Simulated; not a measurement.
**Excited configurations of Mn²⁺**

Aim: excitation energies and quantum defects of the outer electron of Mn²⁺, by total-energy differences.

The numbers are computed with a radial shooting solver on a logarithmic mesh, Libxc functionals (non-relativistic Kohn-Sham, BLYP, spin-unpolarised, spherical densities, point nucleus), except any that are marked as measured or tabulated.

## Step 1: The atom as given

```
element       : manganese (Z = 25)
charge        : +2
electrons     : 23
configuration : [Ar] 3d5
```

The outer shells:

Mn²⁺
```
[Ar] core
3d [↑ ][↑ ][↑ ][↑ ][↑ ]
```

## Step 2: Ground configuration: [Ar] 3d5

Settings of this run:

```text
Z 25
configuration [Ar] 3d5
relativity non-relativistic
functional b88,lyp
spin unpolarised
nucleus point
```

## Step 3: The ion: [Ar] 3d4

Settings of this run:

```text
Z 25
configuration [Ar] 3d4
relativity non-relativistic
functional b88,lyp
spin unpolarised
nucleus point
```

## Step 4: Outer electron in 4s: [Ar] 3d4 4s1

Settings of this run:

```text
Z 25
configuration [Ar] 3d4 4s1
relativity non-relativistic
functional b88,lyp
spin unpolarised
nucleus point
```

## Step 5: Outer electron in 4f: [Ar] 3d4 4f1

Settings of this run:

```text
Z 25
configuration [Ar] 3d4 4f1
relativity non-relativistic
functional b88,lyp
spin unpolarised
nucleus point
```

## Step 6: Outer electron in 5s: [Ar] 3d4 5s1

Settings of this run:

```text
Z 25
configuration [Ar] 3d4 5s1
relativity non-relativistic
functional b88,lyp
spin unpolarised
nucleus point
```

## Step 7: Outer electron in 6s: [Ar] 3d4 6s1

Settings of this run:

```text
Z 25
configuration [Ar] 3d4 6s1
relativity non-relativistic
functional b88,lyp
spin unpolarised
nucleus point
```

## Step 8: Outer electron in 6p: [Ar] 3d4 6p1

Settings of this run:

```text
Z 25
configuration [Ar] 3d4 6p1
relativity non-relativistic
functional b88,lyp
spin unpolarised
nucleus point
```

## Step 9: Outer electron in 6d: [Ar] 3d4 6d1

Settings of this run:

```text
Z 25
configuration [Ar] 3d4 6d1
relativity non-relativistic
functional b88,lyp
spin unpolarised
nucleus point
```

## Step 10: Outer electron in 6f: [Ar] 3d4 6f1

Settings of this run:

```text
Z 25
configuration [Ar] 3d4 6f1
relativity non-relativistic
functional b88,lyp
spin unpolarised
nucleus point
```

Before running it: what results should come out? Wanted: for each run, outer orbital; excitation; binding; n*; quantum defect; <r>.

As calculated:

```csv
outer orbital,excitation (eV),binding (eV),n*,quantum defect,<r> (bohr)
4s,6.879,25.837,2.177,1.823,2.505
4f,24.977,7.740,3.978,0.022,5.771
5s,20.584,12.133,3.177,1.823,5.177
6s,25.520,7.196,4.125,1.875,8.711
6p,26.405,6.312,4.405,1.595,9.652
6d,27.790,4.926,4.986,1.014,11.86
6f,28.927,3.790,5.684,0.316,14.66
```

In words: Binding is E(ion) − E, and n* = 3/√(2·binding) in atomic units. The Δ-SCF energy to the ion that was run is 32.717 eV (NIST's first ionisation energy, to the ion's ground state: 33.67 eV, measured). Mean quantum defects: s 1.84, f 0.17, p 1.60, d 1.01. They fall with l, since high-l orbitals stay out of the core. Self-interaction in the functional shifts them, so they are the method's values and not measured ones. Spin polarisation and multiplet splitting are left out, so open shells lie too high by an amount that depends on their filling.

**Sources of the measured values.**

From NIST: ionisation energy of Mn²⁺ 33.668 ± 0.012 eV.

Run times: 9 timed runs behind this needed 0.06 to 0.22 s of wall time each (median 0.09 s), on one thread (processor not recorded).
